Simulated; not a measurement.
# P5C: what a guessed cell relaxes into, part 2 of 2

The task: take a trial cell of P5C to zero force and stress.

DFT PBE, scalar-relativistic, plane waves, PAW.

### Step 5. Relaxation on the finer mesh

The end of the coarse run is made exact in the group found at a tolerance of 0.06 Å and reduced to its primitive cell. The moments had died out, so spin is switched off.

Contents of input.yaml:

```yaml
crystal:
  lattice:
    - [0.0, 3.4609568221, 3.4609568221]
    - [3.4609568221, 0.0, 3.4609568221]
    - [3.4609568221, 3.4609568221, 0.0]
  atoms:
    - { symbol: P, position: [0.1254047523, 0.1254047523, 0.623785743] }
    - { symbol: P, position: [0.1254047523, 0.623785743, 0.1254047523] }
    - { symbol: P, position: [0.75, 0.75, 0.75] }
    - { symbol: P, position: [0.1254047523, 0.1254047523, 0.1254047523] }
    - { symbol: P, position: [0.623785743, 0.1254047523, 0.1254047523] }
    - { symbol: C, position: [0.5, 0.5, 0.5] }
basis:
  ecutwfc: 420
kpoints:
  mp_grid: { grid: [10, 10, 10] }
hamiltonian:
  xc: pbe
scf:
  occupations: { method: gaussian, width: 0.1 }
output:
  forces: true
  stress: true
  eigenvalues: true
relax:
  adjacent_minimum: "off"
  f_tol: 0.01
  max_steps: 80
  cell: { stress_tol: 0.05 }
```

Run with:

```console
> dft run input.yaml --threads 1 --pin off --max-ram 2560MiB --backend cpu --events-out ev --progress --plain --runs-dir out
```

Log:

```text
Warning: RAYON_NUM_THREADS=1 ignored (pool sized by the plan → 1); use --threads N
Engine: dft, aarch64-unknown-linux-gnu
Pseudopotentials: kind: paw
Pseudopotential: P, paw, valence charge 5, recommended cutoff 420 eV (normal), P.paw
Pseudopotential: C, paw, valence charge 4, recommended cutoff 420 eV (normal), C.paw
Functional definition: PBE
  parameter kappa = 0.804
  parameter beta = 0.06672455060314922
  exchange = pbe_x(kappa = kappa, mu = beta*pi^2/3)
  correlation = pbe_c(beta = beta)
Crystal: 6 atoms, lattice volume = 82.912 Å³
Basis set: ecut = 420 eV, 1639 PW (Γ), exchange–correlation on 72×72×72 points (8 copies of the dense FFT grid, shifted against one another)
Bands: 21, of which v1, the nominal top of the filled ones, is band 15 counted from 1 (14 counted from 0)
Symmetry: 24 space group operations
Space group: F-43m (ITA 216), of the structure as read, at distance tolerance 4.4e-5 Å
k-points: 47 of 1000 (time reversal used)
Non-local potential: P, projectors of the file, l = 0: 2, l = 1: 2, l = 2: 2
Non-local potential: C, projectors of the file, l = 0: 2, l = 1: 2, l = 2: 1
PAW form: soft (Blöchl's): semilocal exchange-correlation on the pseudo side does not see the compensation charge
PAW one-centre angular grid: P, 110 points (default); XC on 64 Gauss nodes
PAW one-centre angular grid: C, 110 points (default); XC on 64 Gauss nodes
Initial density: superposition of atomic densities (neutral atoms: chi_scale 0, normalization atom), corrected by the library's trained network
Initial wavefunctions: pseudopotential atomic-orbital guess
Functional: x = pbe(κ = 0.804, μ = 0.2195149727645171), c = pbe(β = 0.06672455060314922)
SCF iter   1: F=—  HF=-4019.536507 eV  |F-HF|=—  |Δ(HF+E_count)|=         —  Δρ=2.82e-3  dr2=6.55e-3  ethr=1.77e-3  ⟨swp⟩=7.4  Hψ=6096  notcnv=0
preconditioner: auto → Kerker (q_TF=auto, 2.290 Å⁻¹)  [metal: Δε(μ)=0.029 eV  Ē_g=8.308 eV  σ=0.100 eV  W_gap=0.16  n_scr=14 (ndim 8)  ℏωp=22.0 eV  f_vac=0.000  D(μ)=3.37/eV (n_scr^D=26)]
SCF iter   2: F=—  HF=-4019.537172 eV  |F-HF|=—  |Δ(HF+E_count)|=   6.66e-4  Δρ=1.71e-3  dr2=2.90e-3  ethr=2.26e-5  ⟨swp⟩=1.9  Hψ=1567  notcnv=0
SCF iter   3: F=—  HF=-4019.537372 eV  |F-HF|=—  |Δ(HF+E_count)|=   2.00e-4  Δρ=2.57e-4  dr2=7.66e-5  ethr=1.00e-5  ⟨swp⟩=2.3  Hψ=1636  notcnv=0
SCF iter   4: F=—  HF=-4019.537371 eV  |F-HF|=—  |Δ(HF+E_count)|=   1.06e-6  Δρ=1.04e-4  dr2=8.47e-6  ethr=2.64e-7  ⟨swp⟩=1.0  Hψ=932  notcnv=0
iter 5 did not close the SCF: its close was put off for the readings that it lacked (scf_convergence_deferred on its scf_iter line)
SCF iter   5: F=-4019.537370 eV  HF=-4019.537370 eV  |F-HF|=8.93e-9  |Δ(HF+E_count)|=   4.43e-7  Δρ=6.62e-6  dr2=3.99e-8  ethr=2.92e-8  ⟨swp⟩=2.0  Hψ=1458  notcnv=0
SCF iter   6: F=-4019.537370 eV  HF=-4019.537370 eV  |F-HF|=4.16e-9  |Δ(HF+E_count)|=   1.32e-8  Δρ=1.77e-6  dr2=5.67e-9  ethr=1.38e-10  ⟨swp⟩=5.2  Hψ=4324  notcnv=0
SCF 1 converged in 6 iterations: F = -4019.537370 eV  dr2 = 5.67e-9
relax step   1: F+E_penalty+E_count = -4019.53737036 eV  Δ(F+E_penalty+E_count) = +0.000e0 eV  max|allowed force component| = 7.331e-2 eV/Å  Δτ_max = 0.0000 Å  P = +0.618 GPa  Ω = 82.912 Å³  (6 SCF iters, dr2 threshold 1.00e-7 eV, accepted)
Crystal: 6 atoms, lattice volume = 83.254 Å³
Initial density: handed on by an earlier stage of this run
Initial wavefunctions: those handed on with the density
iter 1 solved again at ethr=3.23e-7 eV; its pass at ethr=3.10e-3 eV (dr2=9.36e-5 eV) is discarded
SCF iter   1: F=—  HF=-4019.539178 eV  |F-HF|=—  |Δ(HF+E_count)|=         —  Δρ=2.68e-4  dr2=1.12e-4  ethr=3.23e-7  ⟨swp⟩=2.1  Hψ=6142  notcnv=0
preconditioner: auto → Kerker (q_TF=auto, 2.289 Å⁻¹)  [metal: Δε(μ)=0.024 eV  Ē_g=8.282 eV  σ=0.100 eV  W_gap=0.13  n_scr=14 (ndim 8)  ℏωp=21.9 eV  f_vac=0.000  D(μ)=3.38/eV (n_scr^D=26)]
SCF iter   2: F=—  HF=-4019.539159 eV  |F-HF|=—  |Δ(HF+E_count)|=   1.89e-5  Δρ=1.59e-4  dr2=3.67e-5  ethr=3.23e-7  ⟨swp⟩=1.0  Hψ=997  notcnv=0
iter 3 did not close the SCF: its close was put off for the readings that it lacked (scf_convergence_deferred on its scf_iter line)
SCF iter   3: F=-4019.539148 eV  HF=-4019.539148 eV  |F-HF|=1.37e-7  |Δ(HF+E_count)|=   1.03e-5  Δρ=2.04e-5  dr2=3.53e-7  ethr=1.26e-7  ⟨swp⟩=2.3  Hψ=1544  notcnv=0
iter 4 did not close the SCF: its close was put off for the readings that it lacked (scf_convergence_deferred on its scf_iter line)
SCF iter   4: F=-4019.539148 eV  HF=-4019.539148 eV  |F-HF|=2.05e-9  |Δ(HF+E_count)|=   1.80e-9  Δρ=3.10e-6  dr2=7.60e-9  ethr=1.22e-9  ⟨swp⟩=2.5  Hψ=1721  notcnv=0
iter 5 did not close the SCF: its close was put off for the readings that it lacked (scf_convergence_deferred on its scf_iter line)
SCF iter   5: F=-4019.539148 eV  HF=-4019.539148 eV  |F-HF|=6.96e-11  |Δ(HF+E_count)|=  6.00e-10  Δρ=5.41e-7  dr2=2.47e-10  ethr=2.62e-11  ⟨swp⟩=2.7  Hψ=1663  notcnv=0
SCF iter   6: F=-4019.539148 eV  HF=-4019.539148 eV  |F-HF|=2.73e-12  |Δ(HF+E_count)|=  4.55e-13  Δρ=6.52e-8  dr2=2.87e-12  ethr=1.00e-12  ⟨swp⟩=2.0  Hψ=3613  notcnv=0
SCF 2 converged in 6 iterations: F = -4019.539148 eV  dr2 = 2.87e-12
relax step   2: F+E_penalty+E_count = -4019.53914836 eV  Δ(F+E_penalty+E_count) = -1.778e-3 eV  max|allowed force component| = 6.291e-2 eV/Å  Δτ_max = 0.0022 Å  P = +0.255 GPa  Ω = 83.254 Å³  energy of the carried Pulay correction = -1.667e-4 eV  (6 SCF iters, dr2 threshold 6.00e-7 eV, accepted)
Crystal: 6 atoms, lattice volume = 83.670 Å³
iter 1 solved again at ethr=3.02e-6 eV; its pass at ethr=3.10e-3 eV (dr2=8.76e-4 eV) is discarded
SCF iter   1: F=—  HF=-4019.541785 eV  |F-HF|=—  |Δ(HF+E_count)|=         —  Δρ=7.79e-4  dr2=1.02e-3  ethr=3.02e-6  ⟨swp⟩=2.2  Hψ=6214  notcnv=0
preconditioner: auto → Kerker (q_TF=auto, 2.287 Å⁻¹)  [metal: Δε(μ)=0.013 eV  Ē_g=8.258 eV  σ=0.100 eV  W_gap=0.07  n_scr=14 (ndim 8)  ℏωp=21.9 eV  f_vac=0.000  D(μ)=3.39/eV (n_scr^D=26)]
SCF iter   2: F=—  HF=-4019.541594 eV  |F-HF|=—  |Δ(HF+E_count)|=   1.91e-4  Δρ=4.51e-4  dr2=2.98e-4  ethr=3.02e-6  ⟨swp⟩=1.9  Hψ=1428  notcnv=0
SCF iter   3: F=—  HF=-4019.541517 eV  |F-HF|=—  |Δ(HF+E_count)|=   7.67e-5  Δρ=6.34e-5  dr2=1.98e-6  ethr=1.03e-6  ⟨swp⟩=2.1  Hψ=1463  notcnv=0
SCF iter   4: F=—  HF=-4019.541512 eV  |F-HF|=—  |Δ(HF+E_count)|=   4.74e-6  Δρ=5.85e-6  dr2=2.61e-8  ethr=6.83e-9  ⟨swp⟩=2.2  Hψ=1480  notcnv=0
iter 5 did not close the SCF: its close was put off for the readings that it lacked (scf_convergence_deferred on its scf_iter line)
SCF iter   5: F=-4019.541512 eV  HF=-4019.541512 eV  |F-HF|=7.00e-11  |Δ(HF+E_count)|=   2.62e-9  Δρ=1.24e-6  dr2=1.17e-9  ethr=9.01e-11  ⟨swp⟩=2.2  Hψ=1600  notcnv=0
SCF iter   6: F=-4019.541512 eV  HF=-4019.541512 eV  |F-HF|=4.09e-12  |Δ(HF+E_count)|=  1.76e-10  Δρ=2.00e-7  dr2=2.95e-11  ethr=4.03e-12  ⟨swp⟩=2.1  Hψ=3724  notcnv=0
SCF 3 converged in 6 iterations: F = -4019.541512 eV  dr2 = 2.95e-11
relax step   3: F+E_penalty+E_count = -4019.54151246 eV  Δ(F+E_penalty+E_count) = -2.364e-3 eV  max|allowed force component| = 2.862e-2 eV/Å  Δτ_max = 0.0077 Å  P = -0.146 GPa  Ω = 83.670 Å³  energy of the carried Pulay correction = -3.685e-4 eV  (6 SCF iters, dr2 threshold 2.47e-7 eV, accepted)
[... 11 lines left out ...]
relax step   4: F+E_penalty+E_count = -4019.54221948 eV  Δ(F+E_penalty+E_count) = -7.070e-4 eV  max|allowed force component| = 2.010e-3 eV/Å  Δτ_max = 0.0064 Å  P = +0.049 GPa  Ω = 83.537 Å³  energy of the carried Pulay correction = -3.039e-4 eV  (6 SCF iters, dr2 threshold 5.31e-8 eV, accepted)
[... 17 lines left out ...]
relax step   5: F+E_penalty+E_count = -4019.54251225 eV  Δ(F+E_penalty+E_count) = -2.928e-4 eV  max|allowed force component| = 2.007e-3 eV/Å  Δτ_max = 0.0000 Å  P = +0.056 GPa  Ω = 83.537 Å³  stress off target by 5.55e-2 GPa  SCF on the basis re-selected at this cell (its energy is not comparable with the rows above)  (8 SCF iters)
[... 13 lines left out ...]
relax step   6: F+E_penalty+E_count = -4019.54249952 eV  Δ(F+E_penalty+E_count) = +1.273e-5 eV  max|allowed force component| = 2.079e-5 eV/Å  Δτ_max = 0.0003 Å  P = +0.002 GPa  Ω = 83.585 Å³  energy of the carried Pulay correction = -2.374e-5 eV  (6 SCF iters, dr2 threshold 7.71e-9 eV, accepted)
iter 1 solved again at ethr=6.79e-7 eV; its pass at ethr=3.10e-3 eV (dr2=1.97e-4 eV) is discarded
SCF iter   1: F=—  HF=-4019.542536 eV  |F-HF|=—  |Δ(HF+E_count)|=         —  Δρ=2.05e-6  dr2=2.22e-9  ethr=6.79e-7  ⟨swp⟩=3.1  Hψ=8639  notcnv=0
eigensolver tolerance schedule: the retry pair's looser diagonalisation over-reported the residual by 88686.07 of it (diagonalisation noise at an unbounded share of the residual, at the tolerance the schedule requests for it); recorded, not acted on — ethr = c·dr2/N_el stays at c = 1.0e-1
SCF iter   2: F=—  HF=-4019.542540 eV  |F-HF|=—  |Δ(HF+E_count)|=   3.64e-6  Δρ=9.89e-7  dr2=2.89e-10  ethr=7.66e-12  ⟨swp⟩=3.5  Hψ=2427  notcnv=0
iter 3 did not close the SCF: its close was put off for the readings that it lacked (scf_convergence_deferred on its scf_iter line)
SCF iter   3: F=-4019.542540 eV  HF=-4019.542540 eV  |F-HF|=4.27e-11  |Δ(HF+E_count)|=  4.10e-10  Δρ=3.12e-7  dr2=2.05e-11  ethr=1.00e-12  ⟨swp⟩=2.4  Hψ=1532  notcnv=0
iter 4 did not close the SCF: its close was put off for the readings that it lacked (scf_convergence_deferred on its scf_iter line)
SCF iter   4: F=-4019.542540 eV  HF=-4019.542540 eV  |F-HF|=1.82e-12  |Δ(HF+E_count)|=  5.41e-11  Δρ=3.63e-8  dr2=7.00e-13  ethr=1.00e-12  ⟨swp⟩=1.0  Hψ=987  notcnv=0
iter 5 did not close the SCF: its close was put off for the readings that it lacked (scf_convergence_deferred on its scf_iter line)
SCF iter   5: F=-4019.542540 eV  HF=-4019.542540 eV  |F-HF|=1.36e-12  |Δ(HF+E_count)|=  4.55e-13  Δρ=5.12e-9  dr2=2.55e-14  ethr=1.00e-12  ⟨swp⟩=1.0  Hψ=987  notcnv=0
iter 6 did not close the SCF: its close was put off for the readings that it lacked (scf_convergence_deferred on its scf_iter line)
SCF iter   6: F=-4019.542540 eV  HF=-4019.542540 eV  |F-HF|=2.27e-12  |Δ(HF+E_count)|=  2.27e-12  Δρ=1.01e-9  dr2=5.51e-16  ethr=1.00e-12  ⟨swp⟩=1.0  Hψ=987  notcnv=0
SCF iter   7: F=-4019.542540 eV  HF=-4019.542540 eV  |F-HF|=4.55e-13  |Δ(HF+E_count)|=  3.18e-12  Δρ=1.72e-10  dr2=2.08e-17  ethr=1.00e-12  ⟨swp⟩=1.3  Hψ=2455  notcnv=0
SCF 7 converged in 7 iterations: F = -4019.542540 eV  dr2 = 2.08e-17
relax step   7: F+E_penalty+E_count = -4019.54253985 eV  Δ(F+E_penalty+E_count) = -4.033e-5 eV  max|allowed force component| = 2.243e-5 eV/Å  Δτ_max = 0.0000 Å  P = +0.003 GPa  Ω = 83.585 Å³  stress off target by 2.56e-3 GPa  SCF on the basis re-selected at this cell (its energy is not comparable with the rows above)  (7 SCF iters)
basis re-selected at this cell: Δ(F+E_penalty+E_count) = -4.033e-5 eV, ΔP = +0.000 GPa vs the last step (what re-selecting the basis moved, of the pressure what is left beyond the Pulay correction that the steps carried, after the strain that the cell walked since its last selection, with what the two solves' SCF thresholds leave and, on support functions, any second-order correction that the steps lacked; it is no measure of the basis error at this ecutwfc). This SCF's stress stands 2.56e-3 GPa from its target on what of the cell is left free (relax.cell.stress_tol is 5.00e-2 GPa) and its largest allowed force component is 2.24e-5 eV/Å (relax.f_tol is 1.00e-2 eV/Å): within both
SCF converged after 7 iterations
Free energy (F): -4019.542540 eV
Harris-Foulkes:  -4019.542540 eV  (|F-HF|=4.55e-13)
Internal energy: -4019.525508 eV  (E = F + TS)
E sigma→0 (E₀):  -4019.534024 eV
Entropy (-TS):   -0.017031 eV (-2.839 meV/atom)
Fermi energy:    10.257903 eV
--- Per-component energies (eV) ---
  E_band       = 109.695689
  E_kinetic    = 425.184532
  E_local      = -187.687009  (includes V_loc(G=0)·N_el)
  E_nonlocal   = 195.902135
  E_hartree    = 38.139269
  E_xc         = -351.575528
  E_vxc        = -358.841488  (∫ρ·V_xc dr)
  E_paw        = -2943.078877  (= ΣΔE_a)
  E_vpaw       = -41.141038  (= ΣTr[D̂ρ^β])
  E_aug_tail   = 0.000020  (compensation charges beyond the density's cutoff)
  E_ewald      = -1196.410050
  E_smearing   = -0.017031  (= −TS)
  E_closure    = -0.000000  (closes the sum)
  Σ components = -4019.542540   (vs F -4019.542540, Δ=0.00e0)
--- Forces (eV/Å), atoms counted from 1 ---
  atom   1  P      0.00002243     0.00002243    -0.00002243
  atom   2  P      0.00002243    -0.00002243     0.00002243
  atom   3  P     -0.00000000    -0.00000000     0.00000000
  atom   4  P     -0.00002243    -0.00002243    -0.00002243
  atom   5  P     -0.00002243     0.00002243     0.00002243
  atom   6  C      0.00000000     0.00000000     0.00000000
  max |Σ_I F_I| component: 5.09e-17 eV/Å
--- Stress (GPa, compression-positive) ---
        0.002563       0.000000       0.000000
        0.000000       0.002563       0.000000
        0.000000       0.000000       0.002563
  P = ⅓ Tr σ = 0.0026 GPa (0.026 kbar)
--- Band table (eV; the first three rows and the last of 47) ---
  k-point 0: bands = ["-6.4004", "0.3096", "1.1188", "1.7493", "1.7493", "1.7493", "2.7097", "3.6579", "3.6579", "3.6579", "6.6112", "6.6112", "7.4736", "7.4736", "7.4736", "12.5162", "12.5162", "12.5162", "15.6625", "15.6625", "15.6625"]
  k-point 1: bands = ["-6.3231", "-0.1532", "0.8041", "1.6492", "1.6492", "2.0382", "2.6086", "3.8157", "3.8157", "4.3397", "6.1999", "6.1999", "7.7951", "8.1115", "8.1115", "11.9521", "12.4186", "12.4186", "15.0251", "15.0251", "15.6802"]
  k-point 2: bands = ["-6.0949", "-1.1381", "0.4361", "1.4449", "1.4449", "2.1518", "2.8225", "4.0747", "4.0747", "5.7393", "5.9212", "5.9212", "8.6234", "9.1718", "9.1718", "10.7841", "11.9423", "11.9423", "14.1217", "14.1217", "15.7273"]
  k-point 46: bands = ["-4.0595", "-3.6751", "-1.6438", "-0.9948", "1.9150", "2.0733", "4.2423", "4.4832", "7.7457", "7.9279", "8.3733", "8.4498", "8.9928", "9.0665", "10.1198", "10.1700", "11.9594", "12.0512", "12.1463", "12.6697", "12.9900"]
--- Relaxed structure (5 steps of the walk, 5 accepted, 2 SCFs on fresh bases) ---
  F+E_penalty+E_count = -4019.54253985 eV   max|allowed force component| = 2.243e-5 eV/Å   (the final SCF, on the basis selected at the relaxed cell)
  cell:  # Å, volume = 83.5852 Å³
    - [1.461056145621331e-33, 3.4702960795529054, 3.4702960795529054]
    - [3.4702960795529054, 8.11404252176502e-33, 3.4702960795529054]
    - [3.4702960795529054, 3.4702960795529054, 2.8498850152553727e-33]
  atoms:
    - { symbol: P, position: [0.12673653362863058, 0.12673653362863058, 0.6197903991141084] }
    - { symbol: P, position: [0.12673653362863058, 0.6197903991141084, 0.12673653362863052] }
    - { symbol: P, position: [0.75, 0.75, 0.75] }
    - { symbol: P, position: [0.12673653362863058, 0.12673653362863058, 0.12673653362863058] }
    - { symbol: P, position: [0.6197903991141084, 0.12673653362863058, 0.12673653362863052] }
    - { symbol: C, position: [0.5, 0.5, 0.5] }
```

Run time: 72 s. Hardware: 1 thread of Arm Neoverse V1, shared host; peak memory 0.35 GiB.

Relaxation path:

| step | E - E(step 1) (eV/cell) | largest force component (eV/Å) | pressure (GPa) | volume (Å³) |
| --- | --- | --- | --- | --- |
| 1 | 0.0000 | 0.0733 | 0.62 | 82.91 |
| 2 | -0.0018 | 0.0629 | 0.26 | 83.25 |
| 3 | -0.0041 | 0.0286 | -0.15 | 83.67 |
| 4 | -0.0048 | 0.0020 | 0.05 | 83.54 |
| 5 | -0.0051 | 0.0020 | 0.06 | 83.54 |
| 6 | -0.0051 | 0.0000 | 0.00 | 83.59 |
| 7 | -0.0052 | 0.0000 | 0.00 | 83.59 |

Step 1 is the start. Steps 5, 7 each repeat the geometry before them on a plane-wave basis chosen anew, so the energy can jump there without any move.

Lengths and angles in the start's conventional setting:

|  | before | after | change |
| --- | --- | --- | --- |
| a (Å) | 6.922 | 6.941 | +0.3 % |
| b (Å) | 6.922 | 6.941 | +0.3 % |
| c (Å) | 6.922 | 6.941 | +0.3 % |
| volume (Å³/atom) | 13.82 | 13.93 | +0.8 % |
| shortest distance (Å) | 2.439 | 2.420 | -0.8 % |
| space group (0.01 Å) | F-43m | F-43m | same |

Forces and stress were held to the start's 24 operations: a distortion of lower symmetry was not tested.

### Step 6. Results

The summary covers parts 1 to 2. Changes of volume or cell count from the first structure of part 1.

| quantity | value |
| --- | --- |
| symmetry at the end (tolerance 0.05 Å) | space group F-43m (No. 216) |
| conventional cell | a = 6.941 Å, b = 6.941 Å, c = 6.941 Å, α = 90.00°, β = 90.00°, γ = 90.00° |
| volume | 13.93 Å³/atom |
| energy over the elements, black P | +1.63 eV/atom |
| gap on the mesh | none (metal) |

In words: The space group F-43m (No. 216) is kept, and the volume per atom shrinks by 27.9 % from the first guess. With a positive formation energy it can't be a ground state. No finished test with a distortion of lower symmetry is shown, so the end may be a saddle point. Other magnetic orders were not searched.
